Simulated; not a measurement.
# CaTlIr3: one candidate of a structure search, part 2 of 2

The task: take a trial cell of CaTlIr3 to zero force and stress.

DFT PBE, scalar-relativistic, plane waves, PAW.

## (4) Spin check on a coarse mesh

Contents of input.yaml:

```yaml
crystal:
  lattice:
    - [5.0008730137, 0.0, 0.0]
    - [0.0, 5.0008730137, 0.0]
    - [0.0, 0.0, 5.0008730137]
  atoms:
    - { symbol: Ca, position: [0.5, 0.5, 0.5] }
    - { symbol: Tl, position: [0.0, 0.0, 0.0] }
    - { symbol: Ir, position: [0.5, 0.0, 0.0], spin: 1.0 }
    - { symbol: Ir, position: [0.0, 0.5, 0.0], spin: 1.0 }
    - { symbol: Ir, position: [0.0, 0.0, 0.5], spin: 1.0 }
basis:
  ecutwfc: 420
kpoints:
  mp_grid: { grid: [4, 4, 4] }
hamiltonian:
  xc: pbe
scf:
  occupations: { method: gaussian, width: 0.1 }
  lower_state_search: "off"
output:
  forces: true
  stress: true
  eigenvalues: true
  populations: true
magnetization:
  spin_polarized: true
```

Started as:

```bash
dft run input.yaml --threads 1 --pin off --max-ram 2048MiB --backend cpu --events-out ev --progress --plain --runs-dir out
```

Output, cut to the lines that bear on the results:

```text
[...]
SCF converged after 15 iterations
Magnetization: 1.1608 μB (37.5804 up, 36.4196 down)
Absolute magnetization: 1.3028 μB (∫|ρ↑−ρ↓|, with the PAW one-centre terms)
Spin contamination: 0.0187 ħ² per cell (⟨S²⟩ above its minimum at these occupations)
[...]
        0.000000       0.364841       0.000000
        0.000000       0.000000       0.364841
  P = ⅓ Tr σ = 0.3648 GPa (3.648 kbar)
--- Band table (eV; the first three rows and the last of 20) ---
[...]
--- Löwdin populations: 5 sites ---
  site symbol       q [e]    m [muB]
     0     Ca      8.5784    -0.0123
     1     Tl     13.8101    -0.0199
     2     Ir     16.9829     0.4130
     3     Ir     16.9829     0.4130
     4     Ir     16.9829     0.4130
  spilling = 0.008959 (of n_electrons = 74.000000)
```

Wall time 15 s (1 thread of Arm Neoverse V1, shared host); peak memory 0.42 GiB.

By site:

| atom | moment in the atom's sphere (μB) | Löwdin electrons |
| --- | --- | --- |
| Ca1 | -0.02 | 8.58 |
| Tl2 | 0.00 | 13.81 |
| Ir3 | 0.35 | 16.98 |
| Ir4 | 0.35 | 16.98 |
| Ir5 | 0.35 | 16.98 |

The Löwdin counts miss 0.66 of the 74 electrons, which the atomic orbitals do not span, so they are no charges.

The same cell is solved with trial moments on Ir. The largest site moment that stays is 0.35 μB and the cell's total 1.16 μB. The workflow keeps spin only above 0.25 μB on a site, so spin is kept from here on.

## (5) Final relaxation

The end of the coarse run is made exact in the group found at a tolerance of 0.06 Å and reduced to its primitive cell.

Contents of input.yaml:

```yaml
crystal:
  lattice:
    - [5.0008730137, 0.0, 0.0]
    - [0.0, 5.0008730137, 0.0]
    - [0.0, 0.0, 5.0008730137]
  atoms:
    - { symbol: Ca, position: [0.5, 0.5, 0.5] }
    - { symbol: Tl, position: [0.0, 0.0, 0.0] }
    - { symbol: Ir, position: [0.5, 0.0, 0.0], spin: 0.38 }
    - { symbol: Ir, position: [0.0, 0.5, 0.0], spin: 0.38 }
    - { symbol: Ir, position: [0.0, 0.0, 0.5], spin: 0.38 }
basis:
  ecutwfc: 420
kpoints:
  mp_grid: { grid: [8, 8, 8] }
hamiltonian:
  xc: pbe
scf:
  occupations: { method: gaussian, width: 0.1 }
output:
  forces: true
  stress: true
  eigenvalues: true
  populations: true
magnetization:
  spin_polarized: true
relax:
  adjacent_minimum: "off"
  f_tol: 0.01
  max_steps: 80
  cell: { stress_tol: 0.05 }
```

Started as:

```bash
dft run input.yaml --threads 1 --pin off --max-ram 2048MiB --backend cpu --events-out ev --progress --plain --runs-dir out
```

Output:

```text
Warning: RAYON_NUM_THREADS=1 ignored (pool sized by the plan → 1); use --threads N
[... 10 set-up lines as earlier in the session ...]
Crystal: 5 atoms, lattice volume = 125.065 Å³
Basis set: ecut = 420 eV, 2469 PW (Γ), exchange–correlation on 72×72×72 points (8 copies of the dense FFT grid, shifted against one another)
Bands: 46, of which v1, the nominal top of the filled ones, is band 37 counted from 1 (36 counted from 0)
[... 1 set-up line as earlier in the session ...]
Space group: Pm-3m (ITA 221), of the structure as read, at distance tolerance 5.0e-5 Å
Magnetic group: BNS 221.92 (UNI 1594), of the structure as read, at distance tolerance 5.0e-5 Å
k-points: 35 of 512
[... 7 set-up lines as earlier in the session ...]
Initial density: superposition of atomic densities (chi_scale 0.1, normalization cell, long waves kept (reshape's long-wave potential 0.00 eV rms))
Starting moments: Σ|m| = 1.14 μB on 3 of 5 sites
[... 2 set-up lines as earlier in the session ...]
SCF iter   1: F=—  HF=-49058.762905 eV  |F-HF|=—  |Δ(HF+E_count)|=         —  Δρ=2.23e-2 (↑2.09e-2 ↓2.23e-2)  dr2=4.27e0  dr2_m=1.06e-2  M=0.821 μB ∫|m|=0.989 μB  β_m=0.30  ethr=3.10e-3  ⟨swp⟩=7.6  Hψ=13112  notcnv=0
Mixer restart at iter 1: flushing history
preconditioner: auto → Kerker (q_TF=auto, 2.500 Å⁻¹)  [metal: Δε(μ)=0.011 eV  Ē_g=5.897 eV  σ=0.100 eV  W_gap=0.06  n_scr=26 (ndim 8)  ℏωp=21.5 eV  f_vac=0.000  D(μ)=6.83/eV (n_scr^D=80)]
spin=Collinear: Kerker preconditioning applied to the charge; magnetization (m = ρ↑ − ρ↓) channel mixes plain (no charge-response kernel on spin).
SCF iter   2: F=—  HF=-49058.378754 eV  |F-HF|=—  |Δ(HF+E_count)|=   3.84e-1  Δρ=1.48e-2 (↑1.33e-2 ↓1.48e-2)  dr2=1.74e0  dr2_m=5.98e-3  M=0.854 μB ∫|m|=0.989 μB  β_m=0.52  ethr=3.10e-3  ⟨swp⟩=2.2  Hψ=4124  notcnv=0  defer=170
SCF iter   3: F=—  HF=-49058.988927 eV  |F-HF|=—  |Δ(HF+E_count)|=   6.10e-1  Δρ=5.69e-3 (↑5.51e-3 ↓5.69e-3)  dr2=2.06e-1  dr2_m=1.62e-3  M=0.927 μB ∫|m|=1.014 μB  β_m=0.76  ethr=2.35e-3  ⟨swp⟩=2.7  Hψ=5589  notcnv=0  defer=173
SCF iter   4: F=—  HF=-49059.208200 eV  |F-HF|=—  |Δ(HF+E_count)|=         —  Δρ=3.69e-3 (↑3.40e-3 ↓3.69e-3)  dr2=7.84e-3  dr2_m=1.20e-2  M=1.255 μB ∫|m|=1.335 μB  β_m=0.76  ethr=2.79e-4  ⟨swp⟩=2.1  Hψ=5487  notcnv=0  defer=199
Mixer restart at iter 4: flushing history
SCF iter   5: F=—  HF=-49059.208916 eV  |F-HF|=—  |Δ(HF+E_count)|=   7.16e-4  Δρ=2.36e-3 (↑2.36e-3 ↓2.35e-3)  dr2=1.22e-3  dr2_m=6.15e-3  M=1.383 μB ∫|m|=1.481 μB  β_m=0.88  ethr=1.06e-5  ⟨swp⟩=2.1  Hψ=5718  notcnv=0  defer=187
SCF iter   6: F=—  HF=-49059.210462 eV  |F-HF|=—  |Δ(HF+E_count)|=   1.55e-3  Δρ=7.11e-4 (↑5.59e-4 ↓7.11e-4)  dr2=1.36e-4  dr2_m=4.45e-4  M=1.532 μB ∫|m|=1.664 μB  β_m=0.94  ethr=1.65e-6  ⟨swp⟩=2.0  Hψ=5615  notcnv=0  defer=193
SCF iter   7: F=—  HF=-49059.210543 eV  |F-HF|=—  |Δ(HF+E_count)|=   8.09e-5  Δρ=1.21e-4 (↑1.21e-4 ↓1.15e-4)  dr2=2.96e-5  dr2_m=5.64e-6  M=1.575 μB ∫|m|=1.723 μB  β_m=0.97  ethr=1.83e-7  ⟨swp⟩=2.1  Hψ=5835  notcnv=0  defer=193
SCF iter   8: F=—  HF=-49059.210546 eV  |F-HF|=—  |Δ(HF+E_count)|=   3.03e-6  Δρ=5.97e-5 (↑5.97e-5 ↓4.92e-5)  dr2=3.21e-6  dr2_m=2.78e-6  M=1.577 μB ∫|m|=1.727 μB  β_m=0.99  ethr=4.00e-8  ⟨swp⟩=2.0  Hψ=5592  notcnv=0  defer=193
SCF iter   9: F=—  HF=-49059.210549 eV  |F-HF|=—  |Δ(HF+E_count)|=   3.06e-6  Δρ=1.68e-5 (↑1.22e-5 ↓1.68e-5)  dr2=1.88e-7  dr2_m=2.10e-7  M=1.581 μB ∫|m|=1.732 μB  β_m=0.99  ethr=4.34e-9  ⟨swp⟩=2.0  Hψ=5627  notcnv=0  defer=193
SCF iter  10: F=—  HF=-49059.210549 eV  |F-HF|=—  |Δ(HF+E_count)|=   2.04e-8  Δρ=3.13e-6 (↑2.20e-6 ↓3.13e-6)  dr2=3.27e-8  dr2_m=3.72e-9  M=1.580 μB ∫|m|=1.732 μB  β_m=1.00  ethr=2.55e-10  ⟨swp⟩=2.5  Hψ=5612  notcnv=0  defer=193
SCF iter  11: F=-49059.210549 eV  HF=-49059.210549 eV  |F-HF|=4.22e-10  |Δ(HF+E_count)|=   1.04e-8  Δρ=6.08e-7 (↑5.58e-7 ↓6.08e-7)  dr2=1.90e-9  dr2_m=3.33e-11  M=1.580 μB ∫|m|=1.732 μB  ethr=4.42e-11  ⟨swp⟩=8.3  Hψ=11927  notcnv=0
SCF 1 converged in 11 iterations: F = -49059.210549 eV  dr2 = 1.90e-9
relax step   1: F+E_penalty+E_count = -49059.21054912 eV  Δ(F+E_penalty+E_count) = +0.000e0 eV  max|allowed force component| = 1.306e-28 eV/Å  Δτ_max = 0.0000 Å  P = +0.557 GPa  Ω = 125.065 Å³  (11 SCF iters, dr2 threshold 1.00e-7 eV, accepted)
[... 16 lines left out ...]
relax step   2: F+E_penalty+E_count = -49059.21117541 eV  Δ(F+E_penalty+E_count) = -6.263e-4 eV  max|allowed force component| = 1.062e-29 eV/Å  Δτ_max = 0.0000 Å  P = -0.287 GPa  Ω = 126.306 Å³  energy of the carried Pulay correction = -3.876e-4 eV  (7 SCF iters, dr2 threshold 5.00e-7 eV, accepted)
[... 11 lines left out ...]
relax step   3: F+E_penalty+E_count = -49059.21169336 eV  Δ(F+E_penalty+E_count) = -5.180e-4 eV  max|allowed force component| = 1.828e-29 eV/Å  Δτ_max = 0.0000 Å  P = -0.004 GPa  Ω = 125.881 Å³  energy of the carried Pulay correction = -2.554e-4 eV  (6 SCF iters, dr2 threshold 2.06e-7 eV, accepted)
[... 12 lines left out ...]
relax step   4: F+E_penalty+E_count = -49059.21190294 eV  Δ(F+E_penalty+E_count) = -2.096e-4 eV  max|allowed force component| = 5.785e-30 eV/Å  Δτ_max = 0.0000 Å  P = -0.004 GPa  Ω = 125.881 Å³  stress off target by 4.22e-3 GPa  SCF on the basis re-selected at this cell (its energy is not comparable with the rows above)  (7 SCF iters)
basis re-selected at this cell: Δ(F+E_penalty+E_count) = -2.096e-4 eV, ΔP = -0.001 GPa vs the last step (what re-selecting the basis moved, of the pressure what is left beyond the Pulay correction that the steps carried, after the strain that the cell walked since its last selection, with what the two solves' SCF thresholds leave and, on support functions, any second-order correction that the steps lacked; it is no measure of the basis error at this ecutwfc). This SCF's stress stands 4.22e-3 GPa from its target on what of the cell is left free (relax.cell.stress_tol is 5.00e-2 GPa) and its largest allowed force component is 5.78e-30 eV/Å (relax.f_tol is 1.00e-2 eV/Å): within both
SCF converged after 7 iterations
Magnetization: 1.6096 μB (37.8048 up, 36.1952 down)
Absolute magnetization: 1.7675 μB (∫|ρ↑−ρ↓|, with the PAW one-centre terms)
Spin contamination: 0.0200 ħ² per cell (⟨S²⟩ above its minimum at these occupations)
Per-site moments (μB) at R_I (Å): [(-0.021696564722667913, 1.4618267363580064), (0.0036768572781302016, 1.0336675981985457), (0.47456107856114643, 1.0336675981985457), (0.4745610785611457, 1.0336675981985457), (0.4745610785611463, 1.0336675981985457)]
Free energy (F): -49059.211903 eV
Harris-Foulkes:  -49059.211903 eV  (|F-HF|=2.18e-11)
Internal energy: -49059.181555 eV  (E = F + TS)
E sigma→0 (E₀):  -49059.196729 eV
Entropy (-TS):   -0.030348 eV (-6.070 meV/atom)
Fermi energy:    10.901672 eV
--- Per-component energies (eV) ---
  E_band       = -980.356797
  E_kinetic    = 2486.460087
  E_local      = -7915.007841  (includes V_loc(G=0)·N_el)
  E_nonlocal   = 605.999446
  E_hartree    = 3043.987129
  E_xc         = -1163.622962
  E_vxc        = -1202.483245  (∫ρ·V_xc dr)
  E_paw        = -38699.642360  (= ΣΔE_a)
  E_vpaw       = -1043.300099  (= ΣTr[D̂ρ^β])
  E_aug_tail   = 0.000222  (compensation charges beyond the density's cutoff)
  E_ewald      = -7417.355276
  E_smearing   = -0.030348  (= −TS)
  E_closure    = 0.000000  (closes the sum)
  Σ components = -49059.211903   (vs F -49059.211903, Δ=0.00e0)
--- Forces (eV/Å), atoms counted from 1 ---
  atom   1  Ca     0.00000000     0.00000000    -0.00000000
  atom   2  Tl    -0.00000000    -0.00000000    -0.00000000
  atom   3  Ir    -0.00000000    -0.00000000     0.00000000
  atom   4  Ir     0.00000000    -0.00000000     0.00000000
  atom   5  Ir    -0.00000000     0.00000000     0.00000000
  max |Σ_I F_I| component: 3.16e-30 eV/Å
--- Stress (GPa, compression-positive) ---
       -0.004217       0.000000      -0.000000
        0.000000      -0.004217      -0.000000
       -0.000000      -0.000000      -0.004217
  P = ⅓ Tr σ = -0.0042 GPa (-0.042 kbar)
--- Band table (eV; the first three rows and the last of 70) ---
  k-point 0 ↑: bands = ["-79.9219", "-79.9209", "-79.9209", "-37.1327", "-37.1327", "-37.1327", "-36.7809", "-36.7809", "-36.7809", "-36.7785", "-36.7785", "-36.7785", "-29.9000", "-10.8534", "-10.8534", "-10.8534", "-1.1774", "-1.1774", "-0.4566", "-0.4566", "-0.4566", "1.6850", "7.3809", "8.6925", "8.6925", "9.0862", "9.0862", "9.0862", "10.1898", "10.1898", "10.1898", "10.8090", "10.8090", "10.8090", "10.9317", "10.9317", "10.9510", "11.1637", "11.1637", "11.1637", "13.5847", "13.5847", "15.7690", "15.7690", "15.7690", "16.3777"]
[... 3 lines left out ...]
--- Relaxed structure (3 steps of the walk, 3 accepted, 1 SCFs on fresh bases) ---
  F+E_penalty+E_count = -49059.21190294 eV   max|allowed force component| = 5.785e-30 eV/Å   (the final SCF, on the basis selected at the relaxed cell)
  cell:  # Å, volume = 125.8812 Å³
    - [5.011721688235373, -3.209883240645393e-34, 6.419766481290787e-35]
    - [-3.209883240645393e-34, 5.011721688235373, 0.0]
    - [-6.419766481290786e-35, 0.0, 5.011721688235373]
  atoms:
    - { symbol: Ca, position: [0.5, 0.5, 0.5] }
    - { symbol: Tl, position: [9.740294953158181e-35, -3.1451364263845616e-35, -2.5674583072639496e-36] }
    - { symbol: Ir, position: [0.5, 7.766561379444462e-35, 6.418645768006623e-37] }
    - { symbol: Ir, position: [-7.590048620846772e-35, 0.5, -5.7767811913519135e-36] }
    - { symbol: Ir, position: [-8.873777774462107e-35, -1.2195426959457938e-35, 0.5] }
--- Löwdin populations: 5 sites ---
  site symbol       q [e]    m [muB]
     0     Ca      8.5839    -0.0064
     1     Tl     13.8232    -0.0324
     2     Ir     16.9786     0.5645
     3     Ir     16.9786     0.5645
     4     Ir     16.9786     0.5645
  spilling = 0.008882 (of n_electrons = 74.000000)
```

Wall time 1.8 min (1 thread of Arm Neoverse V1, shared host); peak memory 0.6 GiB.

Relaxation path:

| step | E - E(step 1) (eV/cell) | largest force component (eV/Å) | pressure (GPa) | volume (Å³) |
| --- | --- | --- | --- | --- |
| 1 | 0.0000 | 0.0000 | 0.56 | 125.07 |
| 2 | -0.0006 | 0.0000 | -0.29 | 126.31 |
| 3 | -0.0011 | 0.0000 | 0.00 | 125.88 |
| 4 | -0.0014 | 0.0000 | 0.00 | 125.88 |

Step 1 is the start. Step 4 repeats the geometry before it on a plane-wave basis chosen anew for that cell, so its energy need not be comparable with the rows above.

|  | before | after | change |
| --- | --- | --- | --- |
| a (Å) | 5.001 | 5.012 | +0.2 % |
| b (Å) | 5.001 | 5.012 | +0.2 % |
| c (Å) | 5.001 | 5.012 | +0.2 % |
| volume (Å³/atom) | 25.01 | 25.18 | +0.7 % |
| shortest distance (Å) | 2.500 | 2.506 | +0.2 % |
| space group (0.01 Å) | Pm-3m | Pm-3m | same |

The run keeps the 48 symmetry operations of the start, so it could not have lowered the symmetry.

Site by site:

| atom | moment in the atom's sphere (μB) | Löwdin electrons |
| --- | --- | --- |
| Ca1 | -0.02 | 8.58 |
| Tl2 | 0.00 | 13.82 |
| Ir3 | 0.47 | 16.98 |
| Ir4 | 0.47 | 16.98 |
| Ir5 | 0.47 | 16.98 |

The Löwdin counts miss 0.66 of the 74 electrons, which the atomic orbitals do not span, so they are no charges.

## (6) Summary of results

What follows sums up all 2 parts. Changes of volume or cell count from the first structure of part 1.

```
                              quantity                                                                      value
symmetry at the end (tolerance 0.05 Å)                                                space group Pm-3m (No. 221)
                     conventional cell  a = 5.012 Å, b = 5.012 Å, c = 5.012 Å, α = 90.00°, β = 90.00°, γ = 90.00°
                                volume                                                              25.18 Å³/atom
              energy over the elements                                                              +1.55 eV/atom
                       gap on the mesh                                                               none (metal)
                          total moment                                                               1.61 μB/cell
```

**Reading.** The space group Pm-3m (No. 221) is kept, and the volume per atom grows by 40.6 % from the first guess. With a positive formation energy it can't be a ground state. No finished test with a distortion of lower symmetry is shown, so the end may be a saddle point. The runs treat Ir, Tl without spin-orbit coupling. Other magnetic orders were not searched.
